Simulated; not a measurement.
# LuAs: stiffness from strained cells

Aim: the elastic tensor from the stress of slightly strained cells, and the moduli that follow. Runs: cell and atoms relaxed (PAW); reference run (PAW); cell relaxed at 10 GPa (PAW); at 10 GPa (PAW).

Method: DFT r²SCAN, frozen-core PAW, scalar-relativistic unless said.

2 further runs of the same task are left out: 2 set aside as unsound or not needed.

### Step 1. The starting structure

It takes space group Fm-3m (No. 225, cubic). Conventional cell: a = 5.676 Å, b = 5.676 Å, c = 5.676 Å, α = 90.00°, β = 90.00°, γ = 90.00°. Lu (site symmetry m-3m) is surrounded by 6 As at 2.84 Å. Around As (site symmetry m-3m) lie 6 Lu at 2.84 Å.

Coordinates:

```
CELL_PARAMETERS angstrom
0.00000 2.83819 2.83819
2.83819 0.00000 2.83819
2.83819 2.83819 0.00000
ATOMIC_POSITIONS crystal
Lu 0.50000 0.50000 0.50000
As 0.00000 0.00000 0.00000
```

Cartesian axes are those of the input's lattice vectors. The structure goes back to a database entry.

### Step 2. Cell and atoms relaxed, PAW

Contents of input.yaml:

```yaml
crystal:
  lattice:
    - [0.0, 2.838190747, 2.838190747]
    - [2.838190747, 0.0, 2.838190747]
    - [2.838190747, 2.838190747, 0.0]
  atoms:
    - { symbol: Lu, position: [0.5, 0.5, 0.5] }
    - { symbol: As, position: [0.0, 0.0, 0.0] }
kpoints:
  mp_grid: { grid: [12, 12, 12] }
scf:
  occupations: { method: fermi_dirac, width: 0.05 }
hamiltonian:
  xc: r2scan
  pseudopotentials: { kind: paw }
relax:
  f_tol: 0.002
  max_steps: 80
  cell: {}
output:
  forces: true
  stress: true
```

Run with:

```bash
$ dft run input.yaml --threads 1 --pin off --max-ram 2560MiB --backend cpu --events-out ev --progress --plain --runs-dir out
```

The log of the run, cut to the lines that bear on the results:

```text
[...]
Pseudopotentials: kind: paw
Pseudopotential: Lu, paw, valence charge 25, recommended cutoff 500 eV (meta_gga), Lu.paw
Pseudopotential: As, paw, valence charge 15, recommended cutoff 500 eV (meta_gga), As.paw
Functional definition: r2SCAN
[...]
Crystal: 2 atoms, lattice volume = 45.725 Å³
Basis set: ecut = 500 eV, 1211 PW (Γ), exchange–correlation on 120×120×120 points (64 copies of the dense FFT grid, shifted against one another)
Bands: 24, of which v1, the nominal top of the filled ones, is band 20 counted from 1 (19 counted from 0)
Symmetry: 48 space group operations
Space group: Fm-3m (ITA 225), of the structure as read, at distance tolerance 3.6e-5 Å
k-points: 72 of 1728
[...]
SCF iter   1: F=—  HF=-19611.688604 eV  |F-HF|=—  |Δ(HF+E_count)|=         —  Δρ=9.08e-3  dr2=3.93e-2  dr2_τ=1.76e-2  ethr=1.77e-3  ⟨swp⟩=5.0  Hψ=8469  notcnv=0
[...]
relax step   1: F+E_penalty+E_count = -19611.68716740 eV  Δ(F+E_penalty+E_count) = +0.000e0 eV  max|allowed force component| = 8.306e-29 eV/Å  Δτ_max = 0.0000 Å  P = +0.007 GPa  Ω = 45.725 Å³  (9 SCF iters, dr2 threshold 1.00e-7 eV, accepted)
[...]
relax step   2: F+E_penalty+E_count = -19611.68716742 eV  Δ(F+E_penalty+E_count) = -2.199e-8 eV  max|allowed force component| = 4.454e-29 eV/Å  Δτ_max = 0.0000 Å  P = +0.007 GPa  Ω = 45.725 Å³  stress off target by 7.35e-3 GPa  SCF on the basis re-selected at this cell (its energy is not [...]
SCF converged after 7 iterations
Free energy (F): -19611.687167 eV
[...]
E sigma→0 (E₀):  -19611.686231 eV
Entropy (-TS):   -0.001873 eV (-0.936 meV/atom)
Fermi energy:    13.529499 eV
[...]
--- Forces (eV/Å), atoms counted from 1 ---
  atom   1  Lu     0.00000000     0.00000000    -0.00000000
  atom   2  As    -0.00000000     0.00000000    -0.00000000
[...]
--- Stress (GPa, compression-positive) ---
        0.007349       0.000000      -0.000000
       -0.000000       0.007349      -0.000000
       -0.000000      -0.000000       0.007349
  P = ⅓ Tr σ = 0.0073 GPa (0.073 kbar)
--- Relaxed structure (1 steps of the walk, 1 accepted, 1 SCFs on fresh bases) ---
  F+E_penalty+E_count = -19611.68716742 eV   max|allowed force component| = 4.454e-29 eV/Å   (the final SCF, on the basis selected at the relaxed cell)
  cell:  # Å, volume = 45.7251 Å³
    - [0.0, 2.838190747, 2.838190747]
    - [2.838190747, 0.0, 2.838190747]
    - [2.838190747, 2.838190747, 0.0]
  atoms:
    - { symbol: Lu, position: [0.5, 0.5, 0.5] }
    - { symbol: As, position: [0.0, 0.0, 0.0] }
```

Wall time 6.7 s (1 thread of AMD EPYC 9R45 (Zen 5), shared host); peak memory 0.59 GiB.

The steps of the relaxation:

```csv
step,energy from step 1 (eV/cell),largest force component (eV/Å),pressure (GPa),volume (Å³)
1,0.0000,0.0000,0.01,45.73
2,0.0000,0.0000,0.01,45.73
```

Step 1 is the start. Step 2 repeats the geometry before on a plane-wave basis chosen anew for that cell, so the energy can jump there without any move; the table keeps such jumps.

| input's cell | before | after | change |
| --- | --- | --- | --- |
| a (Å) | 4.014 | 4.014 | +0.0 % |
| b (Å) | 4.014 | 4.014 | +0.0 % |
| c (Å) | 4.014 | 4.014 | +0.0 % |
| volume (Å³/atom) | 22.86 | 22.86 | +0.0 % |

### Step 3. Reference run, PAW

input.yaml, as its differences from that of step 2:

```diff
@@ -15,8 +15,5 @@
   pseudopotentials: { kind: paw }
-relax:
-  f_tol: 0.002
-  max_steps: 80
-  cell: {}
-output:
-  forces: true
-  stress: true
+elastic:
+  mode: relaxed_ion
+  stencil: four_point
+  amplitude: 0.003
```

Run with:

```bash
$ dft run input.yaml --threads 1 --pin off --max-ram 2560MiB --backend cpu --events-out ev --progress --plain --runs-dir out
```

The log of the run:

```text
Engine: dft
[... 4 set-up lines as earlier in the session ...]
  parameter k0 = 0.174
  parameter k1 = 0.065
  parameter a1 = 4.9479
  exchange = r2scan_x(k0 = k0, k1 = k1, a1 = a1)
  correlation = r2scan_c
Crystal: 2 atoms, lattice volume = 45.725 Å³
Basis set: ecut = 500 eV, 1211 PW (Γ), exchange–correlation on 120×120×120 points (64 copies of the dense FFT grid, shifted against one another)
Bands: 24, of which v1, the nominal top of the filled ones, is band 20 counted from 1 (19 counted from 0)
[... 2 set-up lines as earlier in the session ...]
k-points: 72 of 1728
Non-local potential: Lu, projectors of the file, l = 0: 3, l = 1: 2, l = 2: 2, l = 3: 3
Non-local potential: As, projectors of the file, l = 0: 2, l = 1: 2, l = 2: 3, l = 3: 1
PAW form: soft (Blöchl's): semilocal exchange-correlation on the pseudo side does not see the compensation charge
PAW frozen core: Lu, regenerated for the run's functional (the file was generated under x = pbe(κ = 0.804, μ = 0.2195149727645171), c = pbe(β = 0.06672455060314922))
PAW frozen core: As, regenerated for the run's functional (the file was generated under x = pbe(κ = 0.804, μ = 0.2195149727645171), c = pbe(β = 0.06672455060314922))
PAW one-centre angular grid: Lu, 974 points (default); XC on 160 Gauss nodes
PAW one-centre angular grid: As, 590 points (default); XC on 160 Gauss nodes
Initial density: superposition of atomic densities (neutral atoms: chi_scale 0, normalization atom), corrected by the library's trained network
Initial wavefunctions: pseudopotential atomic-orbital guess
Functional: x = r2scan, c = r2scan; τ floored in thin density (d = 2e-4 eV/Å³)
SCF iter   1: F=—  HF=-19611.688604 eV  |F-HF|=—  |Δ(HF+E_count)|=         —  Δρ=9.08e-3  dr2=3.93e-2  dr2_τ=1.76e-2  ethr=1.77e-3  ⟨swp⟩=5.0  Hψ=8469  notcnv=0
preconditioner: auto → Kerker (q_TF=auto, 2.668 Å⁻¹)  [metal: Δε(μ)=0.029 eV  Ē_g=13.880 eV  σ=0.050 eV  W_gap=0.14  n_scr=14 (ndim 8)  ℏωp=29.1 eV  f_vac=0.000  D(μ)=0.22/eV (n_scr^D=0)]
SCF iter   2: F=—  HF=-19611.701041 eV  |F-HF|=—  |Δ(HF+E_count)|=   1.24e-2  Δρ=6.87e-3  dr2=2.43e-2  dr2_τ=3.09e-3  ethr=9.82e-5  ⟨swp⟩=3.1  Hψ=5759  notcnv=0
SCF iter   3: F=—  HF=-19611.688526 eV  |F-HF|=—  |Δ(HF+E_count)|=   1.25e-2  Δρ=4.26e-3  dr2=1.18e-2  dr2_τ=2.43e-4  ethr=6.07e-5  ⟨swp⟩=3.0  Hψ=3837  notcnv=0
SCF iter   4: F=—  HF=-19611.687416 eV  |F-HF|=—  |Δ(HF+E_count)|=   1.11e-3  Δρ=1.06e-3  dr2=6.41e-4  dr2_τ=2.32e-5  ethr=2.95e-5  ⟨swp⟩=2.0  Hψ=2822  notcnv=0
SCF iter   5: F=—  HF=-19611.687121 eV  |F-HF|=—  |Δ(HF+E_count)|=   2.95e-4  Δρ=7.18e-4  dr2=8.44e-5  dr2_τ=8.79e-6  ethr=1.60e-6  ⟨swp⟩=2.0  Hψ=3123  notcnv=0
SCF iter   6: F=—  HF=-19611.687179 eV  |F-HF|=—  |Δ(HF+E_count)|=   5.85e-5  Δρ=3.02e-4  dr2=5.34e-5  dr2_τ=3.20e-6  ethr=2.11e-7  ⟨swp⟩=2.9  Hψ=3527  notcnv=0
SCF iter   7: F=—  HF=-19611.687165 eV  |F-HF|=—  |Δ(HF+E_count)|=   1.39e-5  Δρ=4.94e-5  dr2=1.24e-6  dr2_τ=4.86e-8  ethr=1.33e-7  ⟨swp⟩=2.0  Hψ=2534  notcnv=0
SCF iter   8: F=—  HF=-19611.687167 eV  |F-HF|=—  |Δ(HF+E_count)|=   1.72e-6  Δρ=2.92e-5  dr2=5.03e-7  dr2_τ=2.27e-8  ethr=3.09e-9  ⟨swp⟩=2.1  Hψ=3191  notcnv=0
SCF iter   9: F=—  HF=-19611.687167 eV  |F-HF|=—  |Δ(HF+E_count)|=   2.32e-7  Δρ=5.61e-6  dr2=2.13e-8  dr2_τ=6.08e-10  ethr=1.26e-9  ⟨swp⟩=2.0  Hψ=2864  notcnv=0
SCF iter  10: F=—  HF=-19611.687167 eV  |F-HF|=—  |Δ(HF+E_count)|=   7.28e-9  Δρ=1.39e-6  dr2=9.26e-10  dr2_τ=2.36e-10  ethr=5.33e-11  ⟨swp⟩=2.0  Hψ=3129  notcnv=0
[... 4 lines left out ...]
SCF 1 converged in 14 iterations: F = -19611.687167 eV  dr2 = 3.63e-14
Initial density: handed on by an earlier stage of this run
Initial wavefunctions: those handed on with the density
[... 2 lines left out ...]
preconditioner: auto → Kerker (q_TF=auto, 2.668 Å⁻¹)  [metal: Δε(μ)=0.013 eV  Ē_g=13.637 eV  σ=0.050 eV  W_gap=0.06  n_scr=14 (ndim 8)  ℏωp=29.1 eV  f_vac=0.000  D(μ)=0.25/eV (n_scr^D=0)]
[... 1 line left out ...]
SCF 2 converged in 2 iterations: F = -19611.687167 eV  dr2 = 5.85e-15
Crystal: 2 atoms, lattice volume = 45.451 Å³
Basis set: ecut = 500 eV, 1163 PW (Γ), exchange–correlation on 120×120×120 points (64 copies of the dense FFT grid, shifted against one another)
Symmetry: 16 space group operations
k-points: 163 of 1728
[... 2 lines left out ...]
preconditioner: auto → Kerker (q_TF=auto, 2.671 Å⁻¹)  [metal: Δε(μ)=0.016 eV  Ē_g=13.647 eV  σ=0.050 eV  W_gap=0.08  n_scr=14 (ndim 8)  ℏωp=29.1 eV  f_vac=0.000  D(μ)=0.26/eV (n_scr^D=0)]
[... 12 lines left out ...]
SCF 3 converged in 13 iterations: F = -19611.686089 eV  dr2 = 1.76e-14
Crystal: 2 atoms, lattice volume = 45.999 Å³
Basis set: ecut = 500 eV, 1219 PW (Γ), exchange–correlation on 120×120×120 points (64 copies of the dense FFT grid, shifted against one another)
[... 2 lines left out ...]
preconditioner: auto → Kerker (q_TF=auto, 2.665 Å⁻¹)  [metal: Δε(μ)=0.009 eV  Ē_g=13.630 eV  σ=0.050 eV  W_gap=0.04  n_scr=14 (ndim 8)  ℏωp=29.0 eV  f_vac=0.000  D(μ)=0.24/eV (n_scr^D=0)]
[... 9 lines left out ...]
SCF 4 converged in 10 iterations: F = -19611.686162 eV  dr2 = 2.50e-14
Crystal: 2 atoms, lattice volume = 45.862 Å³
[... 1 line left out ...]
preconditioner: auto → Kerker (q_TF=auto, 2.667 Å⁻¹)  [metal: Δε(μ)=0.039 eV  Ē_g=13.633 eV  σ=0.050 eV  W_gap=0.19  n_scr=14 (ndim 8)  ℏωp=29.0 eV  f_vac=0.000  D(μ)=0.24/eV (n_scr^D=0)]
[... 4 lines left out ...]
SCF 5 converged in 5 iterations: F = -19611.686917 eV  dr2 = 1.67e-14
Crystal: 2 atoms, lattice volume = 45.588 Å³
[... 1 line left out ...]
preconditioner: auto → Kerker (q_TF=auto, 2.669 Å⁻¹)  [metal: Δε(μ)=0.012 eV  Ē_g=13.641 eV  σ=0.050 eV  W_gap=0.06  n_scr=14 (ndim 8)  ℏωp=29.1 eV  f_vac=0.000  D(μ)=0.25/eV (n_scr^D=0)]
[... 5 lines left out ...]
SCF 6 converged in 6 iterations: F = -19611.686898 eV  dr2 = 2.42e-14
Basis set: ecut = 500 eV, 1183 PW (Γ), exchange–correlation on 120×120×120 points (64 copies of the dense FFT grid, shifted against one another)
Symmetry: 8 space group operations
k-points: 280 of 1728
[... 2 lines left out ...]
preconditioner: auto → Kerker (q_TF=auto, 2.668 Å⁻¹)  [metal: Δε(μ)=0.013 eV  Ē_g=13.638 eV  σ=0.050 eV  W_gap=0.06  n_scr=14 (ndim 8)  ℏωp=29.1 eV  f_vac=0.000  D(μ)=0.24/eV (n_scr^D=0)]
[... 11 lines left out ...]
SCF 7 converged in 12 iterations: F = -19611.686915 eV  dr2 = 1.22e-14
[... 10 lines left out ...]
SCF 8 converged in 9 iterations: F = -19611.686915 eV  dr2 = 3.61e-14
Basis set: ecut = 500 eV, 1191 PW (Γ), exchange–correlation on 120×120×120 points (64 copies of the dense FFT grid, shifted against one another)
SCF iter   1: F=—  HF=-19611.687104 eV  |F-HF|=—  |Δ(HF+E_count)|=         —  Δρ=2.96e-6  dr2=9.35e-11  dr2_τ=1.01e-11  ethr=1.00e-12  ⟨swp⟩=13.2  Hψ=61709  notcnv=0
preconditioner: auto → Kerker (q_TF=auto, 2.668 Å⁻¹)  [metal: Δε(μ)=0.013 eV  Ē_g=13.638 eV  σ=0.050 eV  W_gap=0.06  n_scr=14 (ndim 8)  ℏωp=29.1 eV  f_vac=0.000  D(μ)=0.25/eV (n_scr^D=0)]
SCF iter   2: F=—  HF=-19611.687104 eV  |F-HF|=—  |Δ(HF+E_count)|=   3.32e-8  Δρ=1.50e-6  dr2=2.75e-11  dr2_τ=3.39e-10  ethr=2.34e-13 (applied; sched 1.00e-12)  ⟨swp⟩=2.0  Hψ=12723  notcnv=0
SCF iter   3: F=—  HF=-19611.687104 eV  |F-HF|=—  |Δ(HF+E_count)|=   1.35e-8  Δρ=4.93e-8  dr2=8.35e-13  dr2_τ=1.10e-13  ethr=6.87e-14 (applied; sched 1.00e-12)  ⟨swp⟩=2.0  Hψ=11119  notcnv=0
SCF iter   4: F=—  HF=-19611.687104 eV  |F-HF|=—  |Δ(HF+E_count)|=  7.28e-12  Δρ=3.46e-8  dr2=3.22e-13  dr2_τ=9.09e-14  ethr=1.00e-12  ⟨swp⟩=6.4  Hψ=35556  notcnv=0
SCF iter   5: F=-19611.687104 eV  HF=-19611.687104 eV  |F-HF|=0.00e0  |Δ(HF+E_count)|=  1.46e-11  Δρ=9.32e-9  dr2=3.04e-14  dr2_τ=6.86e-15  ethr=1.00e-12  ⟨swp⟩=4.1  Hψ=36507  notcnv=0
SCF 9 converged in 5 iterations: F = -19611.687104 eV  dr2 = 3.04e-14
SCF iter   1: F=—  HF=-19611.687104 eV  |F-HF|=—  |Δ(HF+E_count)|=         —  Δρ=2.96e-6  dr2=9.34e-11  dr2_τ=1.01e-11  ethr=1.00e-12  ⟨swp⟩=13.3  Hψ=63675  notcnv=0
SCF iter   2: F=—  HF=-19611.687104 eV  |F-HF|=—  |Δ(HF+E_count)|=   3.32e-8  Δρ=1.50e-6  dr2=2.74e-11  dr2_τ=3.39e-10  ethr=2.33e-13 (applied; sched 1.00e-12)  ⟨swp⟩=2.0  Hψ=12663  notcnv=0
SCF iter   3: F=—  HF=-19611.687104 eV  |F-HF|=—  |Δ(HF+E_count)|=   1.35e-8  Δρ=4.82e-8  dr2=7.96e-13  dr2_τ=1.07e-13  ethr=6.86e-14 (applied; sched 1.00e-12)  ⟨swp⟩=2.0  Hψ=11176  notcnv=0
SCF iter   4: F=—  HF=-19611.687104 eV  |F-HF|=—  |Δ(HF+E_count)|=  1.09e-11  Δρ=3.21e-8  dr2=2.98e-13  dr2_τ=7.38e-14  ethr=1.00e-12  ⟨swp⟩=6.3  Hψ=35432  notcnv=0
SCF iter   5: F=-19611.687104 eV  HF=-19611.687104 eV  |F-HF|=0.00e0  |Δ(HF+E_count)|=  3.64e-12  Δρ=9.51e-9  dr2=3.10e-14  dr2_τ=6.52e-15  ethr=1.00e-12  ⟨swp⟩=4.1  Hψ=37241  notcnv=0
SCF 10 converged in 5 iterations: F = -19611.687104 eV  dr2 = 3.10e-14
SCF converged after 2 iterations
Free energy (F): -19611.687167 eV
Harris-Foulkes:  -19611.687167 eV  (|F-HF|=3.64e-12)
Internal energy: -19611.685294 eV  (E = F + TS)
E sigma→0 (E₀):  -19611.686231 eV
Entropy (-TS):   -0.001873 eV (-0.936 meV/atom)
Fermi energy:    13.529499 eV
--- Per-component energies (eV) ---
  E_band       = -202.869583
  E_kinetic    = 524.390117
  E_local      = -8214.805305  (includes V_loc(G=0)·N_el)
  E_nonlocal   = -100.945747
  E_hartree    = 3681.715809
  E_xc         = -290.777054
  E_vxc        = -378.866389  (∫ρ·V_xc dr)
  E_paw        = -9230.779825  (= ΣΔE_a)
  E_vpaw       = 583.800864  (= ΣTr[D̂ρ^β])
  E_aug_tail   = 0.000006  (compensation charges beyond the density's cutoff)
  E_vtau       = 20.125258  (kinetic-family band-sum trace: ∫τ·v_τ [+ j·A + Jᵃ·Aᵃ] dr)
  E_ewald      = -5979.703412
  E_core_change = -0.779885  (= ΣΔE_core)
  E_smearing   = -0.001873  (= −TS)
  E_closure    = 0.000000  (closes the sum)
  Σ components = -19611.687167   (vs F -19611.687167, Δ=0.00e0)
--- Forces (eV/Å), atoms counted from 1 ---
  atom   1  Lu     0.00000000    -0.00000000    -0.00000000
  atom   2  As     0.00000000    -0.00000000    -0.00000000
  max |Σ_I F_I| component: 3.34e-28 eV/Å
--- Stress (GPa, compression-positive) ---
        0.007350      -0.000000       0.000000
       -0.000000       0.007350       0.000000
        0.000000      -0.000000       0.007350
  P = ⅓ Tr σ = 0.0073 GPa (0.073 kbar)
--- Band table (eV; the first three rows and the last of 72) ---
  k-point 0: bands = ["-44.3651", "-21.7348", "-21.7348", "-21.7174", "-21.7174", "-21.7174", "-14.3612", "-14.3612", "-14.3612", "1.3375", "8.4315", "8.4315", "8.4315", "8.4793", "8.5216", "8.5216", "8.5216", "13.9557", "13.9557", "13.9557", "15.1972", "15.1972", "15.1972", "16.0269"]
  k-point 1: bands = ["-44.3648", "-21.7350", "-21.7350", "-21.7174", "-21.7173", "-21.7173", "-14.3706", "-14.3616", "-14.3616", "1.4269", "8.4291", "8.4354", "8.4354", "8.4805", "8.5193", "8.5193", "8.5217", "13.1403", "13.4939", "13.4939", "15.3776", "15.3776", "15.4844", "16.5644"]
  k-point 2: bands = ["-44.3641", "-21.7354", "-21.7354", "-21.7173", "-21.7171", "-21.7171", "-14.3962", "-14.3626", "-14.3626", "1.6843", "8.4219", "8.4465", "8.4465", "8.4841", "8.5134", "8.5134", "8.5219", "11.8135", "12.7476", "12.7476", "15.7078", "15.7389", "15.7389", "17.7011"]
  k-point 71: bands = ["-44.3600", "-21.7359", "-21.7340", "-21.7167", "-21.7167", "-21.7152", "-14.4406", "-14.4406", "-14.4066", "2.9697", "8.4562", "8.4798", "8.4798", "8.5013", "8.5013", "8.5095", "8.5217", "10.4955", "10.4955", "10.5903", "16.7564", "16.7564", "17.1474", "18.8904"]
--- Elastic constants: 2 strain directions × 4 members + reference (group order 48) ---
  dense FFT box of the reference and of every strained cell: 30×30×30
  strains applied: 11, 23; error gains: componentwise 1.00 (the most a stress slope's error grows in a printed constant), spectral 1.73 (1 for all six strains in a standard setting)
  C = ∂σ_k/∂η_j (tension-positive GPa; Voigt order 11 22 33 23 13 12):
       203.003     25.993     25.993     -0.000      0.000     -0.000
        25.993    203.003     25.993      0.000     -0.000     -0.000
        25.993     25.993    203.003      0.000      0.000     -0.000
         0.000     -0.000     -0.000     49.358     -0.000     -0.000
         0.000      0.000     -0.000      0.000     49.358     -0.000
        -0.000      0.000     -0.000     -0.000      0.000     49.358
  reference stress σ⁰ (GPa):     -0.007     -0.007     -0.007     -0.000      0.000      0.000
  C* (energy form; C + prestress term) asymmetry max|C*_kj − C*_jk| = 1.776e-14 GPa — a small one proves nothing (zero by symmetry where the batch's group is 432, −43m or m−3m); a large one is finite-difference/SCF noise where every solve meets its electron count
  moduli (Voigt/Reuss/Hill, GPa): K = 85.00/85.00/85.00   G = 65.02/59.97/62.49   E = 150.57   ν = 0.205
  mechanically stable: yes (min eigenvalue of sym C = 49.36 GPa)
  strain η (Voigt 11):  stress-route row diagonal C_11 = 203.00 GPa, energy-path curvature d²(F+E_count+ΔE)/dδ²/Ω₀ = 202.99 GPa
    cells at ±δ against ±2δ: C11 203.04 and 203.14 GPa, apart by 0.05 % of the column's largest entry
         δ    σ_11 (GPa)             F (eV)   n_scf  n_hpsi   n_pw
    -6.000e-3      -1.2693      -19611.6860888      13  135172   1173   relax 0 steps, max|allowed force component| 5.36e-29 eV/Å
    -3.000e-3      -0.6272      -19611.6868978       6  113745   1187   relax 0 steps, max|allowed force component| 1.26e-28 eV/Å
     3.000e-3       0.5910      -19611.6869170       5   84621   1211   relax 0 steps, max|allowed force component| 1.51e-28 eV/Å
     6.000e-3       1.1683      -19611.6861616      10  108008   1219   relax 0 steps, max|allowed force component| 1.88e-29 eV/Å
  strain η (Voigt 23):  stress-route row diagonal C_44 = 49.36 GPa, energy-path curvature d²(F+E_count+ΔE)/dδ²/Ω₀ = 49.35 GPa
    cells at ±δ against ±2δ: C44 49.37 and 49.42 GPa, apart by 0.09 % of the column's largest entry
         δ    σ_23 (GPa)             F (eV)   n_scf  n_hpsi   n_pw
    -6.000e-3      -0.2965      -19611.6869148      12  240168   1192   relax 0 steps, max|allowed force component| 7.93e-29 eV/Å
    -3.000e-3      -0.1481      -19611.6871043       5  166893   1191   relax 0 steps, max|allowed force component| 3.74e-28 eV/Å
     3.000e-3       0.1481      -19611.6871043       5  164328   1191   relax 0 steps, max|allowed force component| 1.26e-29 eV/Å
     6.000e-3       0.2965      -19611.6869148       9  172095   1192   relax 0 steps, max|allowed force component| 4.81e-29 eV/Å
```

Run time: 82 s. Hardware: 1 thread of AMD EPYC 9R45 (Zen 5), shared host; peak memory 0.79 GiB.

C in GPa (Voigt order xx, yy, zz, yz, xz, xy):

```
203.0  26.0  26.0   0.0   0.0   0.0
 26.0 203.0  26.0   0.0   0.0   0.0
 26.0  26.0 203.0   0.0   0.0   0.0
  0.0   0.0   0.0  49.4   0.0   0.0
  0.0   0.0   0.0   0.0  49.4   0.0
  0.0   0.0   0.0   0.0   0.0  49.4
```

### Step 4. Cell relaxed at 10 GPa, PAW

input.yaml, as its differences from that of step 3:

```diff
@@ -15,5 +15,12 @@
   pseudopotentials: { kind: paw }
-elastic:
-  mode: relaxed_ion
-  stencil: four_point
-  amplitude: 0.003
+relax:
+  f_tol: 0.002
+  max_steps: 80
+  cell: { p_target: 10 }
+output:
+  forces: true
+  stress: true
+  write_density: true
+  write_potential: true
+  elf: true
+  volumetric_format: npy
```

Run with:

```bash
$ dft run input.yaml --threads 1 --pin off --max-ram 2560MiB --backend cpu --events-out ev --progress --plain --runs-dir out
```

The log of the run, cut to the lines that bear on the results:

```text
[...]
[... 4 set-up lines as earlier in the session ...]
[...]
Crystal: 2 atoms, lattice volume = 45.725 Å³
Basis set: ecut = 500 eV, 1211 PW (Γ), exchange–correlation on 120×120×120 points (64 copies of the dense FFT grid, shifted against one another)
Bands: 24, of which v1, the nominal top of the filled ones, is band 20 counted from 1 (19 counted from 0)
[... 2 set-up lines as earlier in the session ...]
k-points: 72 of 1728
[...]
SCF iter   1: F=—  HF=-19611.688604 eV  |F-HF|=—  |Δ(HF+E_count)|=         —  Δρ=9.08e-3  dr2=3.93e-2  dr2_τ=1.76e-2  ethr=1.77e-3  ⟨swp⟩=5.0  Hψ=8469  notcnv=0
[...]
relax step   1: F+E_penalty+E_count = -19611.68716740 eV  Δ(F+E_penalty+E_count) = +0.000e0 eV  max|allowed force component| = 5.164e-29 eV/Å  Δτ_max = 0.0000 Å  P = +0.007 GPa  Ω = 45.725 Å³  (9 SCF iters, dr2 threshold 1.00e-7 eV, accepted)
[...]
relax step   2: F+E_penalty+E_count = -19611.38926074 eV  Δ(F+E_penalty+E_count) = +2.979e-1 eV  max|allowed force component| = 2.219e-28 eV/Å  Δτ_max = 0.0000 Å  P = +17.022 GPa  Ω = 39.359 Å³  energy of the carried Pulay correction = +1.474e-3 eV  (9 SCF iters, dr2 threshold 2.00e-7 eV, accepted)
[...]
relax step   3: F+E_penalty+E_count = -19611.58231004 eV  Δ(F+E_penalty+E_count) = -1.930e-1 eV  max|allowed force component| = 4.010e-29 eV/Å  Δτ_max = 0.0000 Å  P = +9.185 GPa  Ω = 41.758 Å³  energy of the carried Pulay correction = +8.934e-4 eV  (7 SCF iters, dr2 threshold 2.00e-7 eV, accepted)
[...]
SCF iter   6: F=—  HF=-19611.566679 eV  |F-HF|=—  |Δ(HF+E_count)|=   1.60e-7  Δρ=1.08e-5  dr2=5.92e-8  dr2_τ=9.32e-9  ethr=5.00e-10  ⟨swp⟩=9.9  Hψ=14936  notcnv=0
```

(Continued in part 2 of 2.)
